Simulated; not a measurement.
# MgTiF4: magnetic states, part 3 of 4

This session on MgTiF4 sets out to find which magnetic order is lowest.

DFT PBE, scalar-relativistic, plane waves, PAW for the base; runs at other levels say so in their headings and inputs. The steps go on from the part before. Steps at another level of theory say so in their titles or inputs.

## (6) Start: ferromagnetic, with U = 3 eV

input.yaml

```yaml
crystal:
  lattice:
    - [3.603038, 0.0, 0.0]
    - [0.0, 3.603038, 0.0]
    - [0.0, 0.0, 5.113374]
  atoms:
    - { symbol: Mg, position: [0.0, 0.0, 0.5] }
    - { symbol: Ti, position: [0.5, 0.5, 0.0], spin: 1.0 }
    - { symbol: F, position: [0.5, 0.0, 0.255209] }
    - { symbol: F, position: [0.5, 0.0, 0.744791] }
    - { symbol: F, position: [0.0, 0.5, 0.744791] }
    - { symbol: F, position: [0.0, 0.5, 0.255209] }
basis:
  ecutwfc: 420
kpoints:
  mp_grid: { grid: [10, 10, 8] }
hamiltonian:
  xc: pbe
  hubbard: { sites: [{ species: Ti, l: d, u_eff: 3.0 }] }
scf:
  occupations: { method: gaussian, width: 0.05 }
output:
  forces: true
  stress: true
  eigenvalues: true
  populations: true
magnetization:
  spin_polarized: true
```

Command:

```
> dft run input.yaml --threads 1 --pin off --max-ram 2560MiB --backend cpu --events-out ev --progress --plain --runs-dir out
```

The program printed:

```text
Warning: RAYON_NUM_THREADS=1 ignored (pool sized by the plan → 1); use --threads N
Mg: projections on atomic orbitals take those of the free atom [He] 2s2 2p6 3s2, of charge +0.00 (hamiltonian.pseudopotentials.projection_atoms); the dataset's partial waves leave at most 2.0e-8 of an orbital's norm unspanned inside its sphere
Ti: projections on atomic orbitals take those of the free atom [Ne] 3s2 3p6 3d2 4s2, of charge +0.00 (hamiltonian.pseudopotentials.projection_atoms); the dataset's partial waves leave at most 4.1e-7 of an orbital's norm unspanned inside its sphere
F: projections on atomic orbitals take those of the free atom [He] 2s2 2p5, of charge +0.00 (hamiltonian.pseudopotentials.projection_atoms); the dataset's partial waves leave at most 1.6e-8 of an orbital's norm unspanned inside its sphere
Engine: dft, aarch64-unknown-linux-gnu
Pseudopotentials: kind: paw
Pseudopotential: Mg, paw, valence charge 10, recommended cutoff 420 eV (normal), Mg.paw
Pseudopotential: Ti, paw, valence charge 12, recommended cutoff 420 eV (normal), Ti.paw
Pseudopotential: F, paw, valence charge 7, recommended cutoff 420 eV (normal), F.paw
Functional definition: PBE
  parameter kappa = 0.804
  parameter beta = 0.06672455060314922
  exchange = pbe_x(kappa = kappa, mu = beta*pi^2/3)
  correlation = pbe_c(beta = beta)
Crystal: 6 atoms, lattice volume = 66.381 Å³
Basis set: ecut = 420 eV, 1281 PW (Γ), exchange–correlation on 50×50×72 points (8 copies of the dense FFT grid, shifted against one another)
Bands: 32, of which v1, the nominal top of the filled ones, is band 25 counted from 1 (24 counted from 0)
Symmetry: 16 space group operations
Space group: P4/mmm (ITA 123), of the structure as read, at distance tolerance 4.0e-5 Å
Magnetic group: BNS 123.339 (UNI 999), of the structure as read, at distance tolerance 4.0e-5 Å
k-points: 105 of 800
Non-local potential: Mg, projectors of the file, l = 0: 3, l = 1: 2, l = 2: 1
Non-local potential: Ti, projectors of the file, l = 0: 3, l = 1: 2, l = 2: 3, l = 3: 1
Non-local potential: F, projectors of the file, l = 0: 2, l = 1: 2, l = 2: 1
PAW form: soft (Blöchl's): semilocal exchange-correlation on the pseudo side does not see the compensation charge
PAW one-centre angular grid: Mg, 110 points (default); XC on 64 Gauss nodes
PAW one-centre angular grid: Ti, 590 points (default); XC on 64 Gauss nodes
PAW one-centre angular grid: F, 110 points (default); XC on 64 Gauss nodes
Initial density: superposition of atomic densities (chi_scale 0.1, normalization cell, long waves kept (reshape's long-wave potential 0.04 eV rms))
Starting moments: Σ|m| = 1 μB on 1 of 6 sites
Initial wavefunctions: pseudopotential atomic-orbital guess
Functional: x = pbe(κ = 0.804, μ = 0.2195149727645171), c = pbe(β = 0.06672455060314922)
SCF iter   1: F=—  HF=-7667.606979 eV  |F-HF|=—  |Δ(HF+E_count)|=         —  Δρ=1.50e-1 (↑1.50e-1 ↓8.05e-2)  dr2=3.79e1  dr2_m=1.35e0  M=2.000 μB ∫|m|=2.436 μB  β_m=1.00  ethr=3.10e-3  ⟨swp⟩=5.9  Hψ=25972  notcnv=0
preconditioner: auto → Resta (q_TF=auto, 2.602 Å⁻¹)  ε∞=6.1  [insulator: Δε(μ)=0.425 eV  Ē_g=11.780 eV  σ=0.050 eV  W_gap=1.00  n_scr=20 (ndim 8)  ℏωp=26.6 eV  f_vac=0.005  D(μ)=0.00/eV (n_scr^D=0)  ε∞_Penn≈6.1]
spin=Collinear: Resta preconditioning applied to the charge; magnetization (m = ρ↑ − ρ↓) channel mixes plain (no charge-response kernel on spin).
SCF iter   2: F=—  HF=-7662.548050 eV  |F-HF|=—  |Δ(HF+E_count)|=    5.06e0  Δρ=3.83e-2 (↑3.83e-2 ↓3.21e-2)  dr2=2.92e0  dr2_m=7.28e-2  M=2.000 μB ∫|m|=2.134 μB  β_m=1.00  ethr=3.10e-3  ⟨swp⟩=3.5  Hψ=15769  notcnv=0  defer=416
SCF iter   3: F=—  HF=-7662.767277 eV  |F-HF|=—  |Δ(HF+E_count)|=   2.19e-1  Δρ=2.46e-2 (↑2.46e-2 ↓1.97e-2)  dr2=1.12e0  dr2_m=1.45e-2  M=2.000 μB ∫|m|=2.081 μB  β_m=1.00  ethr=3.10e-3  ⟨swp⟩=2.4  Hψ=8666  notcnv=0  defer=413
SCF iter   4: F=—  HF=-7662.878229 eV  |F-HF|=—  |Δ(HF+E_count)|=   1.11e-1  Δρ=1.10e-2 (↑1.10e-2 ↓5.20e-3)  dr2=9.18e-2  dr2_m=1.05e-2  M=2.000 μB ∫|m|=2.042 μB  β_m=0.30  ethr=2.25e-3  ⟨swp⟩=3.2  Hψ=14574  notcnv=0  defer=400
SCF iter   5: F=—  HF=-7663.029351 eV  |F-HF|=—  |Δ(HF+E_count)|=   1.51e-1  Δρ=4.89e-3 (↑4.89e-3 ↓2.93e-3)  dr2=2.28e-2  dr2_m=2.88e-3  M=2.000 μB ∫|m|=2.041 μB  β_m=1.00  ethr=1.84e-4  ⟨swp⟩=2.6  Hψ=13618  notcnv=0  defer=376
SCF iter   6: F=—  HF=-7663.120632 eV  |F-HF|=—  |Δ(HF+E_count)|=   9.13e-2  Δρ=1.81e-3 (↑1.81e-3 ↓1.59e-3)  dr2=4.11e-3  dr2_m=5.96e-5  M=2.000 μB ∫|m|=2.038 μB  β_m=1.00  ethr=4.56e-5  ⟨swp⟩=2.1  Hψ=12888  notcnv=0  defer=376
SCF iter   7: F=—  HF=-7663.160514 eV  |F-HF|=—  |Δ(HF+E_count)|=   3.99e-2  Δρ=8.43e-4 (↑8.43e-4 ↓6.88e-4)  dr2=1.02e-3  dr2_m=1.34e-5  M=2.000 μB ∫|m|=2.034 μB  β_m=0.30  ethr=8.22e-6  ⟨swp⟩=2.0  Hψ=13689  notcnv=0  defer=376
SCF iter   8: F=—  HF=-7663.179445 eV  |F-HF|=—  |Δ(HF+E_count)|=   1.89e-2  Δρ=5.62e-4 (↑5.62e-4 ↓3.80e-4)  dr2=3.88e-4  dr2_m=1.38e-5  M=2.000 μB ∫|m|=2.033 μB  β_m=0.30  ethr=2.05e-6  ⟨swp⟩=2.0  Hψ=10553  notcnv=0  defer=376
Mixer restart at iter 8: flushing history
spin-set hold released at iteration 8 (site moments contracting): the magnetisation degrees of freedom join the quasi-Newton model from the next iteration; the mixer history was flushed
SCF iter   9: F=—  HF=-7663.188551 eV  |F-HF|=—  |Δ(HF+E_count)|=   9.11e-3  Δρ=3.58e-4 (↑3.58e-4 ↓2.41e-4)  dr2=1.65e-4  dr2_m=1.16e-5  M=2.000 μB ∫|m|=2.031 μB  β_m=0.65  ethr=7.76e-7  ⟨swp⟩=2.5  Hψ=11156  notcnv=0  defer=376
SCF iter  10: F=—  HF=-7663.197758 eV  |F-HF|=—  |Δ(HF+E_count)|=   9.21e-3  Δρ=1.89e-4 (↑1.89e-4 ↓6.57e-5)  dr2=4.15e-5  dr2_m=3.62e-6  M=2.000 μB ∫|m|=2.028 μB  β_m=0.65  ethr=3.30e-7  ⟨swp⟩=2.1  Hψ=12147  notcnv=0  defer=375
SCF iter  11: F=—  HF=-7663.197775 eV  |F-HF|=—  |Δ(HF+E_count)|=   1.78e-5  Δρ=7.85e-5 (↑6.38e-5 ↓7.85e-5)  dr2=1.09e-5  dr2_m=1.04e-6  M=2.000 μB ∫|m|=2.027 μB  β_m=0.82  ethr=8.31e-8  ⟨swp⟩=2.0  Hψ=9631  notcnv=0  defer=375
SCF iter  12: F=—  HF=-7663.197790 eV  |F-HF|=—  |Δ(HF+E_count)|=   1.46e-5  Δρ=4.14e-5 (↑4.14e-5 ↓2.19e-5)  dr2=2.97e-6  dr2_m=9.79e-8  M=2.000 μB ∫|m|=2.027 μB  β_m=0.85  ethr=2.19e-8  ⟨swp⟩=2.0  Hψ=8583  notcnv=0  defer=375
SCF iter  13: F=—  HF=-7663.197793 eV  |F-HF|=—  |Δ(HF+E_count)|=   3.30e-6  Δρ=7.46e-6 (↑7.46e-6 ↓6.37e-6)  dr2=2.07e-7  dr2_m=1.92e-9  M=2.000 μB ∫|m|=2.027 μB  β_m=0.92  ethr=5.95e-9  ⟨swp⟩=2.0  Hψ=10950  notcnv=0  defer=375
iter 14 met the thresholds in force, and the SCF goes on: an eigenvalue changes by 0.54 meV, over its tolerance of 0.50 meV (output.eigenvalues, Limitations)
SCF iter  14: F=-7663.197794 eV  HF=-7663.197794 eV  |F-HF|=2.25e-8  |Δ(HF+E_count)|=   3.45e-7  Δρ=3.11e-6 (↑3.11e-6 ↓2.45e-6)  dr2=2.76e-8  dr2_m=1.08e-9  M=2.000 μB ∫|m|=2.027 μB  β_m=0.96  ethr=2.00e-10  ⟨swp⟩=10.0  Hψ=29805  notcnv=0
SCF iter  15: F=-7663.197794 eV  HF=-7663.197794 eV  |F-HF|=4.12e-10  |Δ(HF+E_count)|=   3.11e-8  Δρ=4.79e-7 (↑4.79e-7 ↓4.18e-7)  dr2=4.77e-10  dr2_m=1.13e-11  M=2.000 μB ∫|m|=2.027 μB  ethr=5.52e-11  ⟨swp⟩=2.8  Hψ=23454  notcnv=0
SCF 1 converged in 15 iterations: F = -7663.197794 eV  dr2 = 4.77e-10
Symmetry: 4 space group operations
k-points: 252 of 800
Initial density: read from a saved state, or passed on in memory by an earlier SCF of this step, an earlier step, the calling program or the single point that the run made first
Starting moments: Σ|m| = 1 μB on 1 of 6 sites; this step starts from the density that it was given
Initial wavefunctions: those read from a saved state, or passed on in memory by an earlier step or the calling program
iter 1 solved again at ethr=1.00e-12 eV; its pass at ethr=2.00e-6 eV (dr2=4.78e-10 eV) is discarded
SCF iter   1: F=—  HF=-7663.197794 eV  |F-HF|=—  |Δ(HF+E_count)|=         —  Δρ=4.80e-7 (↑4.80e-7 ↓4.19e-7)  dr2=4.78e-10  dr2_m=1.13e-11  M=2.000 μB ∫|m|=2.027 μB  ethr=1.00e-12  ⟨swp⟩=1.0  Hψ=76019  notcnv=0
preconditioner: auto → Resta (q_TF=auto, 2.602 Å⁻¹)  ε∞=3.8  [insulator: Δε(μ)=1.866 eV  Ē_g=15.815 eV  σ=0.050 eV  W_gap=1.00  n_scr=20 (ndim 8)  ℏωp=26.6 eV  f_vac=0.078  D(μ)=0.00/eV (n_scr^D=0)  ε∞_Penn≈3.8]
spin=Collinear: Resta preconditioning applied to the charge; magnetization (m = ρ↑ − ρ↓) channel mixes plain (no charge-response kernel on spin).
SCF iter   2: F=-7663.197794 eV  HF=-7663.197794 eV  |F-HF|=1.26e-10  |Δ(HF+E_count)|=  6.20e-10  Δρ=3.18e-7 (↑3.18e-7 ↓2.97e-7)  dr2=1.33e-10  dr2_m=9.67e-13  M=2.000 μB ∫|m|=2.027 μB  ethr=1.00e-12  ⟨swp⟩=1.0  Hψ=64422  notcnv=0
SCF 2 converged in 2 iterations: F = -7663.197794 eV  dr2 = 1.33e-10
SCF converged after 15 iterations
an eigenvalue changed by more than its tolerance at an iteration that met the thresholds in force, so the SCF went on 1 time: the last check found none over its tolerance
Magnetization: 2.0000 μB (26.0000 up, 24.0000 down)
Absolute magnetization: 2.0265 μB (∫|ρ↑−ρ↓|, with the PAW one-centre terms)
Spin contamination: 0.0021 ħ² per cell (⟨S²⟩ above its minimum at these occupations)
Per-site moments (μB) at R_I (Å): [(0.0021903736974149416, 0.9048940830250328), (1.45783344149175, 0.9176100345227739), (0.007709501134629944, 0.9048940830250328), (0.007709501134629971, 0.9048940830250328), (0.007709501134630005, 0.9048940830250328), (0.007709501134629959, 0.9048940830250328)]
Free energy (F): -7663.197794 eV
Harris-Foulkes:  -7663.197794 eV  (|F-HF|=4.12e-10)
Internal energy: -7663.197794 eV  (E = F + TS)
E sigma→0 (E₀):  -7663.197794 eV
Fermi energy:    9.778314 eV
--- Per-component energies (eV) ---
  E_band       = -621.710997
  E_kinetic    = 1180.377207
  E_local      = -4459.889964  (includes V_loc(G=0)·N_el)
  E_nonlocal   = 402.775022
  E_hartree    = 1648.279463
  E_xc         = -447.008600
  E_vxc        = -570.138673  (∫ρ·V_xc dr)
  E_hubbard    = 0.757661  (on-site DFT+U / exact-exchange correction)
  E_vhub       = -2.286127  (the Hubbard potential's part of the band-sum identity)
  E_paw        = -2146.438752  (= ΣΔE_a)
  E_vpaw       = -469.115286  (= ΣTr[D̂ρ^β])
  E_aug_tail   = 0.008509  (compensation charges beyond the density's cutoff)
  E_ewald      = -3842.058339
  E_smearing   = -0.000000  (= −TS)
  E_closure    = 0.000000  (closes the sum)
  Σ components = -7663.197794   (vs F -7663.197794, Δ=0.00e0)
--- Forces (eV/Å), atoms counted from 1 ---
  atom   1  Mg     0.00000000     0.00000000     0.00000000
  atom   2  Ti     0.00000000    -0.00000000    -0.00000000
  atom   3  F     -0.00000000     0.00000000     0.29547692
  atom   4  F      0.00000000     0.00000000    -0.29547692
  atom   5  F      0.00000000     0.00000000    -0.29547692
  atom   6  F     -0.00000000     0.00000000     0.29547692
  max |Σ_I F_I| component: 1.11e-16 eV/Å
--- Stress (GPa, compression-positive) ---
        2.205778       0.000000       0.000000
        0.000000       2.205778       0.000000
        0.000000       0.000000       2.096324
  P = ⅓ Tr σ = 2.1693 GPa (21.693 kbar)
--- Band table (eV; the first three rows and the last of 210) ---
  k-point 0 ↑: bands = ["-67.6139", "-47.7872", "-34.3744", "-34.3647", "-34.3647", "-24.1817", "-24.1041", "-24.1041", "-16.5396", "-15.8047", "-15.4780", "-15.0467", "0.2089", "1.5166", "1.5166", "1.7488", "1.7488", "1.7564", "3.7942", "3.8182", "3.8182", "3.9378", "3.9378", "4.3150", "8.2579", "8.5771", "10.7113", "13.0211", "13.5558", "13.5558", "16.6416", "17.0860"]
  k-point 1 ↑: bands = ["-67.6139", "-47.7873", "-34.3744", "-34.3647", "-34.3647", "-24.1821", "-24.1040", "-24.1040", "-16.5131", "-15.8345", "-15.4632", "-15.0638", "0.3177", "1.4965", "1.4965", "1.7704", "1.7704", "1.8415", "3.6045", "3.8125", "3.8125", "3.9433", "3.9433", "4.1993", "8.2944", "8.5778", "10.8800", "13.0507", "13.5407", "13.5407", "15.8182", "17.1823"]
  k-point 2 ↑: bands = ["-67.6138", "-47.7874", "-34.3744", "-34.3646", "-34.3646", "-24.1831", "-24.1040", "-24.1040", "-16.4375", "-15.9183", "-15.4208", "-15.1119", "0.6342", "1.4574", "1.4574", "1.8126", "1.8126", "2.0866", "3.1067", "3.7990", "3.7990", "3.8833", "3.9569", "3.9569", "8.3742", "8.5796", "11.3446", "13.1204", "13.5047", "13.5047", "14.7666", "17.1994"]
  k-point 104 ↓: bands = ["-67.6116", "-46.1570", "-34.3696", "-34.3691", "-34.3691", "-22.6214", "-22.6214", "-22.5010", "-15.7329", "-15.7329", "-15.5075", "-15.5075", "0.6620", "0.8802", "1.1595", "1.2145", "2.3917", "2.3917", "2.9374", "2.9374", "3.9634", "4.1650", "4.1695", "4.2766", "13.3621", "13.5456", "13.5456", "14.1468", "14.2908", "16.4607", "16.5019", "18.4896"]
Occupation matrices written to <dir>
--- Löwdin populations: 6 sites ---
  site symbol       q [e]    m [muB]
     0     Mg      8.3606     0.0043
     1     Ti     10.8525     1.9759
     2      F      7.6537     0.0025
     3      F      7.6537     0.0025
     4      F      7.6537     0.0025
     5      F      7.6537     0.0025
  spilling = 0.003442 (of n_electrons = 50.000000)
```

Wall time 2.6 min (1 thread of Arm Neoverse N1, shared host); peak memory 1.1 GiB.

Result: -1277.1996 eV/atom at zero smearing, pressure 2.17 GPa, largest force 0.295 eV/Å and a gap of 1.87 eV on the mesh. Site moments in spheres: Ti +1.46 μB; cell moment 2.00 μB.

(Part 3 of 4 ends here.)
